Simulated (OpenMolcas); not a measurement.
**Ni³⁺ among point charges: CASSCF and CASPT2 levels and susceptibility**

Aim: the splitting of the states of Ni³⁺ in the field of 6 point charges, its lowest levels with spin-orbit coupling and its magnetic susceptibility.

The numbers are computed with OpenMolcas 26.06 (state-averaged CASSCF and CASPT2, spin-orbit coupling by RASSI with atomic mean-field integrals), except any that are marked as measured or tabulated.

## (1) What is computed

| Quantity | Value |
| --- | --- |
| Species | Ni³⁺ (nickel, Z = 28, 25 electrons) |
| Basis | ANO-RCC-VDZP [5s4p2d1f], 34 functions |
| Scalar Hamiltonian | DKH2, point nucleus |
| Inactive shells | 1s 2s 2p 3s 3p |
| Active space | 7 electrons in 5 orbitals (3d) |
| Some configurations of this space | 3d7 |
| Orbitals | optimised for each spin and parity, averaged over all roots |

The outer shells:

3d7
```
3d [↑↓][↑↓][↑ ][↑ ][↑ ]
```

The ion sits among 6 point charges of -2 e arranged as an octahedron (Oh), 2.21 Å from the ion.

Each step is its own input file, run in one work folder so that later steps find the files of earlier ones. Labels, J, g values, rates, χT and fits are worked out afterwards by a script from the matrices that RASSI stores. The input lists half of the charges; inversion (Group=XYZ) makes the rest.

## (2) One- and two-electron integrals

The input, a.inp:

```
&GATEWAY
Coord
1

Ni 0.0 0.0 0.0
Basis=ANO-RCC-VDZP
Group=XYZ
NoMove
AngMom=0.0 0.0 0.0
AMFI
XField
3 Angstrom 0
2.210000 0.000000 0.000000 -2.000000
0.000000 2.210000 0.000000 -2.000000
0.000000 0.000000 2.210000 -2.000000
&SEWARD
```

The run is started by

```console
> OMP_NUM_THREADS=1 MOLCAS_MEM=1689 MOLCAS_PROJECT=a pymolcas a.inp > a.log
```

Output:

```text
Basis set label: NI.ANO-RCC...5S4P2D1F.

      Electronic valence basis set:
      ------------------
      Associated Effective Charge  28.000000 au
      Associated Actual Charge     28.000000 au
      Nuclear Model: Point charge

      Shell  nPrim  nBasis  Cartesian Spherical Contaminant
         s      21       5        X
         p      15       4        X
         d      10       2                 X
         f       6       1                 X
                  Relativistic Douglas-Kroll-Hess integrals:
                    - DKH order of Hamiltonian: 2
                    - DKH order of Properties : 0
                  Atomic mean-field integrals
```

## (3) CASSCF: quartets of even parity, 10 roots

The input, a.inp:

```
&RASSCF
FileOrb=start.orb
Symmetry=1
Spin=4
nActEl=7 0 0
Inactive=3 6
Ras2=5 0
CIRoot=10 10 1
SDav=10
CIMx=300
Iter=120 100
PrWF=0.3
OrbListing=Nothing
MaxOrb=0
>>> COPY $Project.JobIph JOB001
```

The run is started by

```console
> OMP_NUM_THREADS=1 MOLCAS_MEM=1689 MOLCAS_PROJECT=a pymolcas a.inp > a.log
```

start.orb holds the contracted functions of the basis, ordered by shell, or the orbitals of the step before.

Output, cut to the lines that bear on the results:

```text
[...]
      Number of active orbitals                  5
[...]
      Spin quantum number                      1.5
[...]
      Active orbitals                            5   0
[...]
      Number of CSFs                            10
      Number of root(s) required                10
[...]
      Convergence after  9 iterations
[...]
      Natural orbitals and occupation numbers for root  1
      sym 1:   1.090427   1.909573   1.000000   1.909573   1.090427
      Natural orbitals and occupation numbers for root  2
      sym 1:   1.962283   1.037717   1.037717   1.962283   1.000000
      Natural orbitals and occupation numbers for root  3
      sym 1:   1.933211   1.000000   1.933211   1.066789   1.066789
::    RASSCF root number  1 Total energy:  -1525.57729847
::    RASSCF root number  2 Total energy:  -1525.57729847
::    RASSCF root number  3 Total energy:  -1525.57729847
[...]
::    RASSCF root number  7 Total energy:  -1525.55972065
::    RASSCF root number  8 Total energy:  -1525.47484697
::    RASSCF root number  9 Total energy:  -1525.47484697
::    RASSCF root number 10 Total energy:  -1525.47484697
```

## (4) CASSCF: doublets of even parity, 40 roots

The input, a.inp:

```
&RASSCF
FileOrb=start.orb
Symmetry=1
Spin=2
nActEl=7 0 0
Inactive=3 6
Ras2=5 0
CIRoot=40 40 1
SDav=40
CIMx=300
Iter=120 100
PrWF=0.3
OrbListing=Nothing
MaxOrb=0
>>> COPY $Project.JobIph JOB002
```

Output, cut to the lines that bear on the results:

```text
[...]
      Number of active orbitals                  5
[...]
      Spin quantum number                      0.5
[...]
      Active orbitals                            5   0
[...]
      Number of CSFs                            40
      Number of root(s) required                40
[...]
      Convergence after  7 iterations
[...]
      Natural orbitals and occupation numbers for root  1
      sym 1:   1.629715   1.238215   1.726625   1.677945   0.727500
      Natural orbitals and occupation numbers for root  2
      sym 1:   1.678245   0.727500   1.629565   1.726475   1.238215
      Natural orbitals and occupation numbers for root  3
      sym 1:   1.499655   1.295546   1.551666   1.470205   1.182927
::    RASSCF root number  1 Total energy:  -1525.47788179
::    RASSCF root number  2 Total energy:  -1525.47788179
::    RASSCF root number  3 Total energy:  -1525.47593594
[...]
::    RASSCF root number 27 Total energy:  -1525.42886402
::    RASSCF root number 28 Total energy:  -1525.42886402
::    RASSCF root number 29 Total energy:  -1525.34688494
::    RASSCF root number 30 Total energy:  -1525.34688494
```

## (5) RASSI: spin-orbit coupling between the states

The input, a.inp:

```
&RASSI
NrOfJobIphs=2 10 40
1 2 3 4 5 6 7 8 9 10
1 2 3 4 5 6 7 8 9 10 11 12 13 14 15 16 17 18 19 20 21 22 23 24 25 26 27
28 29 30 31 32 33 34 35 36 37 38 39 40
IphNames
JOB001
JOB002
EJob
SpinOrbit
DIPRint=1.0
SOCoupling=1000.0
Subsets=2
Property=9
'ANGMOM' 1 'ANGMOM' 2 'ANGMOM' 3 'MLTPL  1' 1 'MLTPL  1' 2 'MLTPL  1' 3
'AMFI' 1 'AMFI' 2 'AMFI' 3
SOProperty=3
'ANGMOM' 1 'ANGMOM' 2 'ANGMOM' 3
```

The run is started by

```console
> OMP_NUM_THREADS=1 MOLCAS_MEM=1689 MOLCAS_PROJECT=a pymolcas a.inp > a.log
```

Output:

```text
SPIN-FREE ENERGIES:
  (Shifted by EMIN (a.u.) =      -1525.5772984730)

 SF State       Relative EMIN(au)   Rel lowest level(eV)    D:o, cm**(-1)      L_eff

     1             0.0000000000        0.0000000000              0.0000         3.0
     2             0.0000000000        0.0000000000              0.0000         3.0
     3             0.0000000000        0.0000000000              0.0000         3.0
     4             0.0078609182        0.2139064825           1725.2721         3.0
     5             0.0078609182        0.2139064825           1725.2721         3.0
     6             0.0078609182        0.2139064825           1725.2721         3.0
     7             0.0175778223        0.4783169113           3857.8861         3.0
    11             0.0994166781        2.7052656279          21819.4388         4.0
    12             0.0994166781        2.7052656279          21819.4388         4.0
    13             0.1013625330        2.7582150370          22246.5046         4.0
    14             0.1013625330        2.7582150370          22246.5046         4.0
    15             0.1013625330        2.7582150370          22246.5046         4.0
    16             0.1021200919        2.7788292649          22412.7695         4.0
    17             0.1021200919        2.7788292649          22412.7695         4.0
    18             0.1021200919        2.7788292649          22412.7695         4.0
    10             0.1024514986        2.7878473002          22485.5049         1.0
     8             0.1024514986        2.7878473002          22485.5049         1.0
     9             0.1024514986        2.7878473002          22485.5049         1.0
    19             0.1043043467        2.8382658639          22892.1580         4.0
    20             0.1318072321        3.5866575037          28928.3437         2.9
    21             0.1318072321        3.5866575037          28928.3437         2.9
    22             0.1318072321        3.5866575037          28928.3437         2.9
    23             0.1332102201        3.6248347507          29236.2639         5.0
    24             0.1332102201        3.6248347507          29236.2639         5.0
    25             0.1332102201        3.6248347507          29236.2639         5.0
    26             0.1351876288        3.6786427834          29670.2550         4.9
    27             0.1351876288        3.6786427834          29670.2550         4.9
    28             0.1352893699        3.6814113000          29692.5846         4.8
    29             0.1352893699        3.6814113000          29692.5846         4.8
    30             0.1352893699        3.6814113000          29692.5846         4.8
    31             0.1412237068        3.8428928327          30995.0210         4.1
    32             0.1412237068        3.8428928327          30995.0210         4.1
    33             0.1412237068        3.8428928327          30995.0210         4.1
    34             0.1465082808        3.9866934183          32154.8509         2.1
    35             0.1465082808        3.9866934183          32154.8509         2.1
    36             0.1484344539        4.0391072575          32577.5971         2.4
    37             0.1484344539        4.0391072575          32577.5971         2.4
    38             0.1484344539        4.0391072575          32577.5971         2.4
    39             0.2304135322        6.2698716222          50569.9251         3.0
    40             0.2304135322        6.2698716222          50569.9251         3.0
Eigenvalues of complex Hamiltonian:
   -----------------------------------
  (Shifted by EMIN (a.u.) =      -1525.5772984730)

 SO State       Relative EMIN(au)   Rel lowest level(eV)    D:o, cm**(-1)     J-value

     1            -0.0050374795        0.0000000000              0.0000         3.5
     2            -0.0050374795        0.0000000000              0.0000         3.5
     3            -0.0033993629        0.0445754236            359.5250         2.8
     4            -0.0033993629        0.0445754236            359.5250         3.6
     5            -0.0033993629        0.0445754236            359.5250         3.9
     6            -0.0033993629        0.0445754236            359.5250         3.4
     7            -0.0004763712        0.1241140803           1001.0476         3.3
     8            -0.0004763712        0.1241140803           1001.0476         2.9
     9            -0.0004763712        0.1241140803           1001.0476         3.4
    10            -0.0004763712        0.1241140803           1001.0476         3.0
    11             0.0019807785        0.1909765297           1540.3296         2.5
    12             0.0019807785        0.1909765297           1540.3296         2.5
    13             0.0072043294        0.3331165915           2686.7665         2.8
    14             0.0072043294        0.3331165915           2686.7665         2.8
    15             0.0073722449        0.3376858051           2723.6197         2.6
    16             0.0073722449        0.3376858051           2723.6197         3.1
    17             0.0073722449        0.3376858051           2723.6197         2.6
    18             0.0073722449        0.3376858051           2723.6197         3.1
    19             0.0097103562        0.4013090550           3236.7758         2.3
    20             0.0097103562        0.4013090550           3236.7758         2.3
    21             0.0097134990        0.4013945744           3237.4656         2.2
    22             0.0097134990        0.4013945745           3237.4656         1.7
    23             0.0097134990        0.4013945745           3237.4656         1.7
    24             0.0097134990        0.4013945744           3237.4656         2.2
    25             0.0193266955        0.6629829788           5347.3183         2.2
    26             0.0193266955        0.6629829788           5347.3183         2.0
    27             0.0193266955        0.6629829788           5347.3183         2.0
    28             0.0193266955        0.6629829788           5347.3183         2.2
    29             0.0970724858        2.7785537067          22410.5470         3.8
    30             0.0970724858        2.7785537067          22410.5470         3.8
    31             0.0970724858        2.7785537067          22410.5470         3.3
    32             0.0970724858        2.7785537067          22410.5470         3.3
    33             0.0991248567        2.8344015633          22860.9903         4.1
    34             0.0991248567        2.8344015633          22860.9903         4.1
    35             0.0991248567        2.8344015633          22860.9903         3.0
    36             0.0991248567        2.8344015633          22860.9903         3.0
    37             0.1004075305        2.8693048951          23142.5047         2.0
    38             0.1004075305        2.8693048951          23142.5047         2.0
    39             0.1004813825        2.8713145102          23158.7133         2.5
    40             0.1004813825        2.8713145102          23158.7133         2.5
    41             0.1004813825        2.8713145102          23158.7133         1.4
Weights of the five most important spin-orbit-free states for each spin-orbit state.

 SO State  Total energy (au)           Spin-free states, spin, and weights
 -------------------------------------------------------------------------------------------------------
    1        -0.005037       1 1.5  0.3227    2 1.5  0.3227    3 1.5  0.3227    6 1.5  0.0097    4 1.5  0.0097
    2        -0.005037       2 1.5  0.3227    1 1.5  0.3227    3 1.5  0.3227    5 1.5  0.0097    6 1.5  0.0097
    3        -0.003399       3 1.5  0.4248    2 1.5  0.2910    1 1.5  0.1479    4 1.5  0.0567    5 1.5  0.0495
    4        -0.003399       2 1.5  0.4052    3 1.5  0.3133    1 1.5  0.1452    6 1.5  0.0488    5 1.5  0.0450
    5        -0.003399       1 1.5  0.4415    3 1.5  0.2642    2 1.5  0.1580    6 1.5  0.0591    4 1.5  0.0434
    6        -0.003399       1 1.5  0.4169    2 1.5  0.2974    3 1.5  0.1493    5 1.5  0.0524    6 1.5  0.0427
    7        -0.000476       3 1.5  0.2744    2 1.5  0.2558    1 1.5  0.2022    6 1.5  0.1044    5 1.5  0.0936
    8        -0.000476       1 1.5  0.3083    2 1.5  0.2273    3 1.5  0.1968    4 1.5  0.1036    5 1.5  0.0929
    9        -0.000476       3 1.5  0.2915    2 1.5  0.2592    1 1.5  0.1818    6 1.5  0.1158    5 1.5  0.0739
   10        -0.000476       1 1.5  0.2843    2 1.5  0.2343    3 1.5  0.2139    4 1.5  0.1153    5 1.5  0.0772
   11         0.001981       3 1.5  0.3105    2 1.5  0.3105    1 1.5  0.3105    5 1.5  0.0225    4 1.5  0.0225
   12         0.001981       1 1.5  0.3105    3 1.5  0.3105    2 1.5  0.3105    6 1.5  0.0225    4 1.5  0.0225
```

Time for these steps: 24 s (1 thread, shared host).

States without spin-orbit coupling:

```csv
state,degeneracy,E (cm-1),free-ion L (%)
4T1,3,0,F (100)
4T2,3,1725,F (100)
4A2,1,3858,F (100)
2E,2,21819,G (90)
2T2,3,22247,G (99)
2T1,3,22413,G (95)
4T1,3,22486,P (100)
2A1,1,22892,G (100)
2T1,3,28928,P (66)
2T1,3,29236,H (97)
2E,2,29670,H (92)
2T2,3,29693,H (92)
2T1,3,30995,H (66)
2E,2,32155,D (96)
2T2,3,32578,D (91)
2T1,3,50570,F (100)
2T2,3,50694,F (100)
2A2,1,50992,F (100)
2E,2,78808,D (100)
2T2,3,78889,D (100)
```

With spin-orbit coupling:

```csv
E (cm-1),Degeneracy,Label,2S+1,g
0.0,2,Γ6,4,4.89 4.89 4.89
359.5,4,Γ8,4,
1001,4,Γ8,4,
1540,2,Γ7,4,0.39 0.39 0.39
2687,2,Γ6,4,2.89 2.89 2.89
2724,4,Γ8,4,
3237,2,Γ7,4,1.61 1.61 1.61
3237,4,Γ8,4,
5347,4,Γ8,4,
22411,4,Γ8,2,
22861,4,Γ8,2,
23143,2,Γ7,4,2.65 2.65 2.65
23159,4,Γ8,4,
23371,2,Γ6,2,3.64 3.64 3.64
23491,4,Γ8,4,
23869,4,Γ8,2,
23937,2,Γ7,2,2.58 2.58 2.58
24097,2,Γ6,4,2.48 2.48 2.48
24307,2,Γ6,2,1.56 1.56 1.56
29601,4,Γ8,2,
29943,2,Γ6,2,3.78 3.78 3.78
30102,4,Γ8,2,
30415,2,Γ7,2,3.80 3.80 3.80
30706,2,Γ6,2,1.55 1.55 1.55
```

Principal g values are given for doublets only; a zero marks a field direction without first-order Zeeman splitting.

Powder χT (cm³ K/mol): 2.27 at 2 K, 2.30 at 5 K, 2.36 at 10 K, 2.48 at 20 K, 2.83 at 50 K, 3.40 at 100 K, 3.84 at 150 K, 4.14 at 200 K, 4.34 at 250 K, 4.47 at 300 K.

A ligand-field fit to the states below 45000 cm-1 gives 10Dq = 1943 cm-1, B = 1409 cm-1 and C = 5214 cm-1 (C/B = 3.70), with a deviation of 80 cm-1.

(Part 1 of 2 ends here.)

Cost: of two timed runs behind this, the shorter needed 7.4 s of wall time and the longer 24 s, on one thread (processor not recorded).
